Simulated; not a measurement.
# CdTe: a Te vacancy, part 2 of 4

What does a Te vacancy do to the electrons of CdTe (P6_3mc host)? The defect is relaxed in a supercell and its densities are compared with the perfect crystal's.

DFT PBE, scalar-relativistic, plane waves, PAW. The steps go on from the part before.

**3. Relaxing the defect cell**

Atoms within 3.2 Å of the site are nudged at random by about 0.03 Å, and the nearest get small starting moments, so that symmetry and spin can break.

Changes to input.yaml since step 2:

```diff
@@ -6,3 +6,3 @@
   atoms:
-    - { symbol: Cd, position: [0.833515, 0.000182, 0.833333] }
+    - { symbol: Cd, position: [0.8399115427, 0.0022186422, 0.8352959261], spin: 0.5 }
     - { symbol: Cd, position: [0.333515, 0.500182, 0.833333] }
@@ -18,5 +18,5 @@
     - { symbol: Cd, position: [0.666849, 0.333516, 0.0] }
-    - { symbol: Cd, position: [0.250182, 0.083515, 0.833333] }
+    - { symbol: Cd, position: [0.2495786742, 0.0830653213, 0.8344454959], spin: 0.5 }
     - { symbol: Cd, position: [0.750182, 0.583515, 0.833333] }
-    - { symbol: Cd, position: [0.91685, 0.250183, 0.666667] }
+    - { symbol: Cd, position: [0.916931001, 0.2541417009, 0.6661297065], spin: 0.5 }
     - { symbol: Cd, position: [0.41685, 0.750183, 0.666667] }
@@ -29,4 +29,3 @@
     - { symbol: Cd, position: [0.583516, 0.916849, 0.0] }
-    - { symbol: Cd, position: [0.083516, 0.416849, 0.0] }
-    - { symbol: Te, position: [0.02065, 0.187317, 0.833333] }
+    - { symbol: Cd, position: [0.0842517021, 0.4171482144, -0.0017817182], spin: 0.5 }
     - { symbol: Te, position: [0.52065, 0.687317, 0.833333] }
@@ -54,2 +53,4 @@
     - { symbol: Te, position: [0.270651, 0.603984, 0.0] }
+magnetization:
+  spin_polarized: true
 basis:
@@ -67,5 +68,10 @@
   stress: false
-  eigenvalues: true
+  eigenvalues: false
   bader: false
-  write_density: true
+  write_density: false
   volumetric_format: npy
+  populations: true
+relax:
+  adjacent_minimum: "off"
+  max_steps: 30
+  f_tol: 0.05
```

Run with:

```sh
> dft run input.yaml --threads 8 --pin off --max-ram 16384MiB --backend cpu --events-out ev --progress --plain --runs-dir out
```

The program printed:

```text
settings of this run that can trade accuracy for cost: output.eigenvalues: false. Do not mix this run's numbers with those of runs without the same settings; the input reference describes each key
Warning: RAYON_NUM_THREADS=8 ignored (pool sized by the plan → 8); use --threads N
Engine: dft, x86_64-unknown-linux-gnu
Pseudopotentials: kind: paw
Pseudopotential: Cd, paw, valence charge 20, recommended cutoff 420 eV (normal), Cd.paw
Pseudopotential: Te, paw, valence charge 16, recommended cutoff 420 eV (normal), Te.paw
Functional definition: PBE
  parameter kappa = 0.804
  parameter beta = 0.06672455060314922
  exchange = pbe_x(kappa = kappa, mu = beta*pi^2/3)
  correlation = pbe_c(beta = beta)
Crystal: 47 atoms, lattice volume = 1696.052 Å³
Basis set: ecut = 420 eV, 33185 PW (Γ), exchange–correlation on 150×150×216 points (8 copies of the dense FFT grid, shifted against one another)
Bands: 510, of which v1, the nominal top of the filled ones, is band 424 counted from 1 (423 counted from 0)
Symmetry: 1 space group operations
Space group: P1 (ITA 1), of the structure as read, at distance tolerance 1.2e-4 Å
Magnetic group: BNS 1.1 (UNI 1), of the structure as read, at distance tolerance 1.2e-4 Å
k-points: 1
Non-local potential: Cd, projectors of the file, l = 0: 3, l = 1: 2, l = 2: 2, l = 3: 1
Non-local potential: Te, projectors of the file, l = 0: 2, l = 1: 2, l = 2: 2, l = 3: 2
PAW form: soft (Blöchl's): semilocal exchange-correlation on the pseudo side does not see the compensation charge
PAW one-centre angular grid: Cd, 590 points (default); XC on 64 Gauss nodes
PAW one-centre angular grid: Te, 590 points (default); XC on 64 Gauss nodes
Initial density: superposition of atomic densities (chi_scale 0.1, normalization cell)
Starting moments: Σ|m| = 2 μB on 4 of 47 sites
Initial wavefunctions: pseudopotential atomic-orbital guess
Functional: x = pbe(κ = 0.804, μ = 0.2195149727645171), c = pbe(β = 0.06672455060314922)
iter 1 solved again at ethr=2.31e-3 eV; its pass at ethr=3.10e-3 eV (dr2=1.96e1 eV) is discarded
SCF iter   1: F=—  HF=-358670.673462 eV  |F-HF|=—  |Δ(HF+E_count)|=         —  Δρ=1.48e-2 (↑1.48e-2 ↓1.22e-2)  dr2=1.97e1  dr2_m=8.35e-1  M=0.000 μB ∫|m|=0.156 μB  β_m=0.30  ethr=2.31e-3  ⟨swp⟩=3.0  Hψ=4864  notcnv=0
preconditioner: auto → Resta (q_TF=auto, 2.431 Å⁻¹)  ε∞=4.1  [insulator: Δε(μ)=1.006 eV  Ē_g=10.543 eV  σ=0.050 eV  W_gap=1.00  n_scr=420 (ndim 8)  ℏωp=18.6 eV  f_vac=0.182  D(μ)=0.00/eV (n_scr^D=0)  ε∞_Penn≈4.1]
spin=Collinear: Resta preconditioning applied to the charge; magnetization (m = ρ↑ − ρ↓) channel mixes plain (no charge-response kernel on spin).
SCF iter   2: F=—  HF=-358667.210457 eV  |F-HF|=—  |Δ(HF+E_count)|=    3.46e0  Δρ=9.96e-3 (↑9.96e-3 ↓8.81e-3)  dr2=8.43e0  dr2_m=4.26e-1  M=0.000 μB ∫|m|=0.116 μB  β_m=0.30  ethr=2.31e-3  ⟨swp⟩=3.0  Hψ=1194  notcnv=0
SCF iter   3: F=—  HF=-358665.038069 eV  |F-HF|=—  |Δ(HF+E_count)|=    2.17e0  Δρ=5.88e-3 (↑4.63e-3 ↓5.88e-3)  dr2=6.71e-1  dr2_m=2.20e-1  M=0.000 μB ∫|m|=0.082 μB  β_m=0.30  ethr=9.94e-4  ⟨swp⟩=3.0  Hψ=1572  notcnv=0  defer=162
SCF iter   4: F=—  HF=-358665.025367 eV  |F-HF|=—  |Δ(HF+E_count)|=   1.27e-2  Δρ=3.45e-3 (↑3.45e-3 ↓2.57e-3)  dr2=1.45e-1  dr2_m=1.12e-1  M=0.000 μB ∫|m|=0.059 μB  β_m=0.30  ethr=7.91e-5  ⟨swp⟩=2.0  Hψ=1984  notcnv=0  defer=162
SCF iter   5: F=—  HF=-358665.010232 eV  |F-HF|=—  |Δ(HF+E_count)|=   1.51e-2  Δρ=2.10e-3 (↑2.10e-3 ↓1.95e-3)  dr2=2.38e-2  dr2_m=5.74e-2  M=0.000 μB ∫|m|=0.043 μB  β_m=0.30  ethr=1.70e-5  ⟨swp⟩=2.0  Hψ=1264  notcnv=0  defer=162
SCF iter   6: F=—  HF=-358665.031281 eV  |F-HF|=—  |Δ(HF+E_count)|=   2.10e-2  Δρ=1.42e-3 (↑1.35e-3 ↓1.42e-3)  dr2=2.23e-3  dr2_m=2.93e-2  M=0.000 μB ∫|m|=0.032 μB  β_m=0.30  ethr=2.81e-6  ⟨swp⟩=2.0  Hψ=1467  notcnv=0  defer=162
SCF iter   7: F=—  HF=-358665.035478 eV  |F-HF|=—  |Δ(HF+E_count)|=   4.20e-3  Δρ=9.93e-4 (↑9.82e-4 ↓9.93e-4)  dr2=1.05e-3  dr2_m=1.50e-2  M=0.000 μB ∫|m|=0.023 μB  β_m=0.30  ethr=2.63e-7  ⟨swp⟩=2.0  Hψ=1118  notcnv=0  defer=162
Mixer restart at iter 7: flushing history
spin-set hold released at iteration 7 (site moments contracting): the magnetisation degrees of freedom join the quasi-Newton model from the next iteration; the mixer history was flushed
SCF iter   8: F=—  HF=-358665.037329 eV  |F-HF|=—  |Δ(HF+E_count)|=   1.85e-3  Δρ=7.09e-4 (↑7.06e-4 ↓7.09e-4)  dr2=7.11e-4  dr2_m=7.68e-3  M=0.000 μB ∫|m|=0.017 μB  β_m=0.65  ethr=1.24e-7  ⟨swp⟩=2.0  Hψ=1118  notcnv=0  defer=162
SCF iter   9: F=—  HF=-358665.039996 eV  |F-HF|=—  |Δ(HF+E_count)|=   2.67e-3  Δρ=2.46e-5 (↑2.46e-5 ↓2.40e-5)  dr2=1.02e-4  dr2_m=4.96e-7  M=0.000 μB ∫|m|=0.001 μB  β_m=0.82  ethr=8.38e-8  ⟨swp⟩=2.0  Hψ=1739  notcnv=0  defer=162
SCF iter  10: F=—  HF=-358665.040186 eV  |F-HF|=—  |Δ(HF+E_count)|=   1.90e-4  Δρ=1.31e-5 (↑1.29e-5 ↓1.31e-5)  dr2=3.08e-5  dr2_m=6.89e-8  M=0.000 μB ∫|m|=0.000 μB  β_m=0.91  ethr=1.20e-8  ⟨swp⟩=2.0  Hψ=1284  notcnv=0  defer=162
SCF iter  11: F=-358665.040268 eV  HF=-358665.040269 eV  |F-HF|=4.02e-7  |Δ(HF+E_count)|=   8.29e-5  Δρ=4.77e-6 (↑4.77e-6 ↓3.66e-6)  dr2=1.17e-6  dr2_m=1.07e-8  M=0.000 μB ∫|m|=0.000 μB  ethr=3.63e-9  ⟨swp⟩=3.0  Hψ=2266  notcnv=0
WARN: the starting moments were not kept: the SCF closed with an absolute magnetisation of 1.8e-4 μB, where they sum to 2 μB in size (4 sites). That is at most 0.1 of that sum. Measured as dr2_m measures the in/out step, that magnetisation stands 3.4e-10 eV from none, at or under the dr2_threshold of 6.3e-5 eV: it is no larger than a step whose dr2_m would equal this threshold. The system may hold no moment; this SCF shows only that its start led to no more than that. To try another start: raise the starting moments (crystal.atoms[].spin, magnetization.per_species, magnetization.initial_magnetization, or on a non-collinear deck that types none of these the spinor_matrix: blocks that start its atoms; where the total moment is fixed, keep their sum and leave initial_magnetization as it is; typed ones take the place of any that the run laid by itself, positive ones on a crystal's lanthanoids without a Hubbard term where scf.initial_density.shell_occupations: [] is typed) or, if the notice of its spin-set hold's release reads "site moments contracting" or "site moments show no strong build", lengthen the hold (scf.mixing.spin_hold: { on: { confirm: 4 } }). Each may lead to a state that holds a moment. A second SCF, from the converged charge density, with the starting moments and any scf.initial_density.shell_occupations laid on it anew, would have followed, and was not run: the deck does not ask for one (magnetization.retry_lost_moments is false, the default). To let it run, set magnetization.retry_lost_moments: true and run the deck again, where that key's refused combinations let it; where memory then withholds it, that run's warning says so.
SCF 1 converged in 11 iterations: F = -358665.040268 eV  dr2 = 1.17e-6
relax step   1: F+E_penalty+E_count = -358665.04026814 eV  Δ(F+E_penalty+E_count) = +0.000e0 eV  max|allowed force component| = 2.645e-1 eV/Å  Δτ_max = 0.0000 Å  (11 SCF iters, dr2 threshold 6.25e-5 eV, accepted)
[... 15 lines left out ...]
relax step   2: F+E_penalty+E_count = -358665.12259422 eV  Δ(F+E_penalty+E_count) = -8.233e-2 eV  max|allowed force component| = 2.489e-1 eV/Å  Δτ_max = 0.1826 Å  (7 SCF iters, dr2 threshold 4.37e-6 eV, accepted)
[... 35 lines left out ...]
relax step   5: F+E_penalty+E_count = -358665.23816340 eV  Δ(F+E_penalty+E_count) = -3.096e-2 eV  max|allowed force component| = 7.381e-2 eV/Å  Δτ_max = 0.1974 Å  (8 SCF iters, accepted)
[... 52 lines left out ...]
relax step  10: F+E_penalty+E_count = -358665.37360014 eV  Δ(F+E_penalty+E_count) = -2.301e-2 eV  max|allowed force component| = 4.707e-2 eV/Å  Δτ_max = 0.1963 Å  (6 SCF iters, dr2 threshold 5.04e-6 eV, accepted)
[... 57 lines left out ...]
relax step  15: F+E_penalty+E_count = -358665.38086901 eV  Δ(F+E_penalty+E_count) = -1.516e-3 eV  max|allowed force component| = 2.410e-2 eV/Å  Δτ_max = 0.0475 Å  (7 SCF iters, accepted)
SCF converged after 7 iterations
Magnetization: 0.0000 μB (424.0000 up, 424.0000 down)
Absolute magnetization: 0.0000 μB (∫|ρ↑−ρ↓|, with the PAW one-centre terms)
Spin contamination: 0.0000 ħ² per cell (⟨S²⟩ above its minimum at these occupations)
Per-site moments (μB) at R_I (Å): [(-5.540493036473636e-8, 1.1424405227030199), (3.569606386500163e-9, 1.1619576439892634), (-1.916824903670794e-8, 1.1723070558158526), (-1.7992864896723663e-8, 1.1694418586633308), (-1.1965610258503139e-8, 1.1687013980614502), (-1.6367536593437443e-8, 1.1673424809670687), (-7.732495581481835e-9, 1.1706794921999106), (-7.45256139014716e-9, 1.1697412807970888), (-1.512259677725669e-8, 1.1686700879245775), (-1.7741973455697173e-8, 1.1676224262053785), (-1.943528211031439e-8, 1.1693890359334107), (-2.3831010954595918e-8, 1.17484255884942), (-8.566445752201046e-9, 1.2120894893992142), (-1.4104694632685105e-8, 1.170014152694978), (-2.5926256948332754e-7, 1.1903591602610715), (-2.6784412398141066e-8, 1.1802770099506972), (-3.7800234155888436e-8, 1.1834896388943048), (-1.6342731079050286e-8, 1.1737635022063884), (-3.565574221495542e-8, 1.1770850191383244), (-3.6115925800229576e-8, 1.177858777321311), (-3.9664421218504486e-8, 1.186954043753679), (-1.8172743533217796e-8, 1.1702169563309626), (-2.365717761574012e-8, 1.177504412500606), (-1.0182487908738745e-7, 1.215453593491027), (-3.648667731547898e-8, 1.1619576439892634), (1.225046134276263e-7, 1.1746434875276843), (1.5568530120577444e-7, 1.1732384334982067), (-2.9071919363736595e-8, 1.1807198518247328), (1.3287161651730609e-7, 1.1737635022063884), (-2.771874908350379e-8, 1.1770850191383244), (-2.0326560503452875e-8, 1.1769241549362572), (-2.5209668237255542e-8, 1.1818711776678645), (2.2449051036444672e-7, 1.1702169563309626), (1.6325439764197998e-7, 1.1724531908454685), (2.0363632118981266e-7, 1.170014152694978), (1.795521148329579e-7, 1.1688338135999115), (2.0309811243261945e-7, 1.1424405227030199), (-3.34999076892746e-7, 1.1776376217395335), (8.79339076625948e-8, 1.1470358410093435), (-1.8249212774741344e-9, 1.1673424809670687), (-1.4414473063575425e-8, 1.1687013980614502), (-1.4937014469362054e-8, 1.1697412807970888), (-1.2999902902599558e-8, 1.1706794921999106), (-8.873331378803446e-9, 1.1676224262053785), (-1.9505674435154936e-8, 1.1686700879245775), (-9.037558605146565e-8, 1.1446567365276028), (2.6678552431388496e-8, 1.1694168321162144)]
Free energy (F): -358665.380869 eV
Harris-Foulkes:  -358665.380869 eV  (|F-HF|=3.52e-8)
Internal energy: -358665.380869 eV  (E = F + TS)
E sigma→0 (E₀):  -358665.380869 eV
Fermi energy:    7.186901 eV
--- Per-component energies (eV) ---
  E_band       = -19241.950957
  E_kinetic    = 16249.564646
  E_local      = -131800.790131  (includes V_loc(G=0)·N_el)
  E_nonlocal   = -6332.056977
  E_hartree    = 66029.007925
  E_xc         = -7085.984307
  E_vxc        = -7694.554941  (∫ρ·V_xc dr)
  E_paw        = -205242.785679  (= ΣΔE_a)
  E_vpaw       = -21722.114119  (= ΣTr[D̂ρ^β])
  E_aug_tail   = -0.003833  (compensation charges beyond the density's cutoff)
  E_ewald      = -90482.332514
  E_smearing   = -0.000000  (= −TS)
  E_closure    = -0.000000  (closes the sum)
  Σ components = -358665.380869   (vs F -358665.380869, Δ=0.00e0)
--- Forces (eV/Å), atoms counted from 1 ---
  atom   1  Cd    -0.00115617     0.00192094     0.00190897
  atom   2  Cd    -0.00110993     0.00370068    -0.00258524
  atom   3  Cd     0.00261139    -0.00284442    -0.00107554
  atom   4  Cd     0.00001966    -0.00280158    -0.00030256
  atom   5  Cd     0.00041957    -0.00132725    -0.00038019
  atom   6  Cd    -0.00121906    -0.00083527     0.00319247
  atom   7  Cd    -0.00208422     0.00086236    -0.00299386
  atom   8  Cd    -0.00224928     0.00136369    -0.00309634
  atom   9  Cd     0.00060349     0.00021299     0.00037160
  atom  10  Cd    -0.00064010     0.00136276     0.00119571
  atom  11  Cd     0.00161665     0.00188200    -0.00161933
  atom  12  Cd     0.00378146    -0.00121164    -0.00206109
  atom  13  Cd     0.01299560    -0.00119349     0.00538877
  atom  14  Cd     0.00145741     0.00031455    -0.00202479
  atom  15  Cd    -0.00349588    -0.02410376    -0.00452971
  atom  16  Cd    -0.00161840    -0.00037110    -0.00188688
  atom  17  Cd     0.00207797    -0.00249677    -0.00013331
  atom  18  Cd     0.00059724     0.00198195     0.00224215
  atom  19  Cd    -0.00119712     0.00131638    -0.00052348
  atom  20  Cd    -0.00276497    -0.00153168    -0.00036853
  atom  21  Cd     0.00173467     0.00076332    -0.00055826
  atom  22  Cd    -0.00050716    -0.00095441     0.00240864
  atom  23  Cd     0.00018460     0.00151050    -0.00281006
  atom  24  Cd    -0.00214187     0.01038626     0.00199963
  atom  25  Te    -0.00691474     0.00258119     0.00855314
  atom  26  Te    -0.00126542     0.00038974    -0.00602750
  atom  27  Te    -0.00155024    -0.00263534    -0.00583541
  atom  28  Te    -0.00498885    -0.00053593    -0.00201470
  atom  29  Te     0.00477702     0.00384699    -0.00488677
  atom  30  Te    -0.00067133    -0.00310302     0.00195892
  atom  31  Te     0.00103824     0.00089689     0.00274131
  atom  32  Te     0.00238884     0.00350839    -0.00265845
  atom  33  Te     0.00322574    -0.00155707    -0.00373928
  atom  34  Te    -0.00102470     0.00435471    -0.00571552
  atom  35  Te     0.00185215     0.00033564    -0.00609380
  atom  36  Te     0.00216517    -0.00152613    -0.01347542
  atom  37  Te    -0.00644169     0.00257625     0.00334693
  atom  38  Te    -0.00211422    -0.00130750     0.01169668
  atom  39  Te    -0.00863933    -0.00597154     0.01363633
  atom  40  Te     0.00399778     0.00268106    -0.00052118
  atom  41  Te     0.00330800     0.00450968    -0.00366461
  atom  42  Te     0.00231865     0.00318761     0.00248010
  atom  43  Te    -0.00009832    -0.00174697     0.00289988
  atom  44  Te     0.00148395    -0.00478337     0.00079249
  atom  45  Te    -0.00104204    -0.00544946    -0.00164211
  atom  46  Te     0.00111001     0.01000893     0.01325530
  atom  47  Te    -0.00083535     0.00183744     0.00314692
  max |Σ_I F_I| component: 7.95e-6 eV/Å
--- Relaxed structure (15 steps of the walk, 13 accepted, 0 SCFs on fresh bases) ---
  F+E_penalty+E_count = -358665.38086901 eV   max|allowed force component| = 2.410e-2 eV/Å
  atoms:
    - { symbol: Cd, position: [0.7877442750118863, -0.041383717879718646, 0.8343473835032101] }
    - { symbol: Cd, position: [0.34477433164695326, 0.5163926305235332, 0.8360544439942781] }
    - { symbol: Cd, position: [0.4978956280551949, 0.17436636238294517, 0.6705063975257783] }
    - { symbol: Cd, position: [0.004266414017018891, 0.6696799437143783, 0.6641740889215209] }
    - { symbol: Cd, position: [0.17016789180809025, 0.33224262515894953, 0.5019714337583271] }
    - { symbol: Cd, position: [0.674836656780618, 0.8324317438965125, 0.49931097486724973] }
    - { symbol: Cd, position: [0.8383315808530114, 0.4972357647907016, 0.33357439824649693] }
    - { symbol: Cd, position: [0.33829249724057464, -0.003085828845902638, 0.33296086769092326] }
    - { symbol: Cd, position: [0.500674979359423, 0.6619176264271577, 0.1636036522834302] }
    - { symbol: Cd, position: [0.01209801573380734, 0.16783050160540344, 0.16759735564478026] }
    - { symbol: Cd, position: [0.17433029667569766, 0.8362326271790117, 0.003993724006852134] }
    - { symbol: Cd, position: [0.6649968150509508, 0.3405199300618102, -0.0029655547891333095] }
    - { symbol: Cd, position: [0.20331012330244524, 0.12930731364556786, 0.8380776252885435] }
    - { symbol: Cd, position: [0.7516765828026858, 0.5843085284548061, 0.8359642287759323] }
    - { symbol: Cd, position: [0.9498451547814796, 0.2560341230484429, 0.7009053925609415] }
    - { symbol: Cd, position: [0.4014798578889031, 0.7571133551428416, 0.6639032931438382] }
    - { symbol: Cd, position: [0.5868090939094934, 0.4153588474130651, 0.5080021177156094] }
    - { symbol: Cd, position: [0.08252535675657605, 0.9153836195354668, 0.500405849520501] }
    - { symbol: Cd, position: [0.24782318690318153, 0.575584108493138, 0.32443200476460826] }
    - { symbol: Cd, position: [0.756112891725654, 0.08294713272731583, 0.3396348136160895] }
    - { symbol: Cd, position: [0.9135191191792851, 0.7367186029636618, 0.15734701266061854] }
    - { symbol: Cd, position: [0.4149348423318602, 0.24933492205318764, 0.1679259128785517] }
    - { symbol: Cd, position: [0.5733885477459364, 0.9262659631577062, 0.0036325839286796696] }
    - { symbol: Cd, position: [0.0826936289507671, 0.3634201910291454, -0.05088903538817131] }
    - { symbol: Te, position: [0.5281652662167318, 0.7010060979723185, 0.8335671715481134] }
    - { symbol: Te, position: [0.7021158489752448, 0.3490987857389904, 0.6750507663652573] }
    - { symbol: Te, position: [0.18269434885262456, 0.8774798201323168, 0.6784897100825449] }
    - { symbol: Te, position: [0.35395226806707786, 0.5219496128729673, 0.49904798389409755] }
    - { symbol: Te, position: [0.8647568344471337, 0.033912735225713614, 0.5162119899018703] }
    - { symbol: Te, position: [0.02267091576280511, 0.6866169802422395, 0.33182818596669034] }
    - { symbol: Te, position: [0.5251257234366853, 0.18855351982419627, 0.33582496491597275] }
    - { symbol: Te, position: [0.6893927411129941, 0.853300905794507, 0.16689133634126224] }
    - { symbol: Te, position: [0.1814386342360645, 0.35144172272169394, 0.1479333793091676] }
    - { symbol: Te, position: [0.3401549961380327, 0.030275272617856785, -0.008156429039442997] }
    - { symbol: Te, position: [0.8690436641736524, 0.5029038304264579, -0.008494791078985472] }
    - { symbol: Te, position: [0.42877360303676276, 0.2782856291650473, 0.8345919803376196] }
    - { symbol: Te, position: [0.9431966085695999, 0.7703356090289202, 0.8340639780702237] }
    - { symbol: Te, position: [0.10921974671769674, 0.44115729986277724, 0.6708170465112333] }
    - { symbol: Te, position: [0.5964854777642452, 0.9379632816743539, 0.6615426775138795] }
    - { symbol: Te, position: [0.7713569800099886, 0.600651945255229, 0.4999312785171929] }
    - { symbol: Te, position: [0.27278921801657857, 0.10226635902595294, 0.49952718137538343] }
    - { symbol: Te, position: [0.4415632215051455, 0.7676210141470019, 0.33301337350186133] }
    - { symbol: Te, position: [0.9418206636780475, 0.26768647479937613, 0.33307464735212033] }
    - { symbol: Te, position: [0.10444697955035709, 0.9339082318671599, 0.16748370356142858] }
    - { symbol: Te, position: [0.6069339755120831, 0.43524466377573306, 0.1669988778680043] }
    - { symbol: Te, position: [0.7692840169431092, 0.11100376781135118, 0.006641426830901437] }
    - { symbol: Te, position: [0.26805041876584773, 0.5997074021387127, -0.002927994465851347] }
--- Löwdin populations: 47 sites ---
  site symbol       q [e]    m [muB]
     0     Cd     18.9121    -0.0000
     1     Cd     18.8575    -0.0000
     2     Cd     18.8615    -0.0000
     3     Cd     18.8614    -0.0000
     4     Cd     18.8633    -0.0000
     5     Cd     18.8637    -0.0000
     6     Cd     18.8611    -0.0000
     7     Cd     18.8611    -0.0000
     8     Cd     18.8644    -0.0000
     9     Cd     18.8653    -0.0000
    10     Cd     18.8618    -0.0000
    11     Cd     18.8639    -0.0000
    12     Cd     19.1467     0.0000
    13     Cd     18.8632    -0.0000
    14     Cd     19.0752    -0.0000
    15     Cd     18.8810    -0.0000
    16     Cd     18.8798    -0.0000
    17     Cd     18.8645    -0.0000
    18     Cd     18.8821    -0.0000
    19     Cd     18.8815    -0.0000
    20     Cd     18.8828    -0.0000
    21     Cd     18.8643    -0.0000
    22     Cd     18.8789    -0.0000
    23     Cd     19.1716     0.0000
    24     Te     16.9442    -0.0000
    25     Te     16.9027     0.0000
    26     Te     16.9082     0.0000
    27     Te     16.9037    -0.0000
    28     Te     16.9098     0.0000
    29     Te     16.9208    -0.0000
    30     Te     16.9195    -0.0000
    31     Te     16.9037    -0.0000
    32     Te     16.9036     0.0000
    33     Te     16.9107     0.0000
    34     Te     16.8948     0.0000
    35     Te     16.9230     0.0000
    36     Te     16.9375     0.0000
    37     Te     16.9311    -0.0000
    38     Te     16.9272     0.0000
    39     Te     16.9240    -0.0000
    40     Te     16.9354    -0.0000
    41     Te     16.9279    -0.0000
    42     Te     16.9265    -0.0000
    43     Te     16.9246    -0.0000
    44     Te     16.9369    -0.0000
    45     Te     16.9285    -0.0000
    46     Te     16.9322     0.0000
  spilling = 0.006079 (of n_electrons = 848.000000)
settings of this run that can trade accuracy for cost: output.eigenvalues: false. Do not mix this run's numbers with those of runs without the same settings; the input reference describes each key
```

Wall time 3.1 min (8 threads of AMD EPYC 7R43 (Zen 3), shared host); peak memory 4.3 GiB.

| step | energy from step 1 (eV) | largest force component (eV/Å) |
| --- | --- | --- |
| 1 | 0.000 | 0.265 |
| 2 | -0.082 | 0.249 |
| 3 | -0.147 | 0.095 |
| 4 | -0.167 | 0.082 |
| 5 | -0.198 | 0.074 |
| 6 | -0.215 | 0.102 |
| 7 | -0.238 | 0.203 |
| 8 | -0.276 | 0.180 |
| 9 | -0.310 | 0.113 |
| 10 | -0.333 | 0.047 |
| 11 | -0.333 | 0.047 |
| 12 | -0.333 | 0.093 |
| 13 | -0.339 | 0.031 |
| 14 | -0.328 | 0.074 |
| 15 | -0.341 | 0.024 |

(Continued in part 3 of 4.)
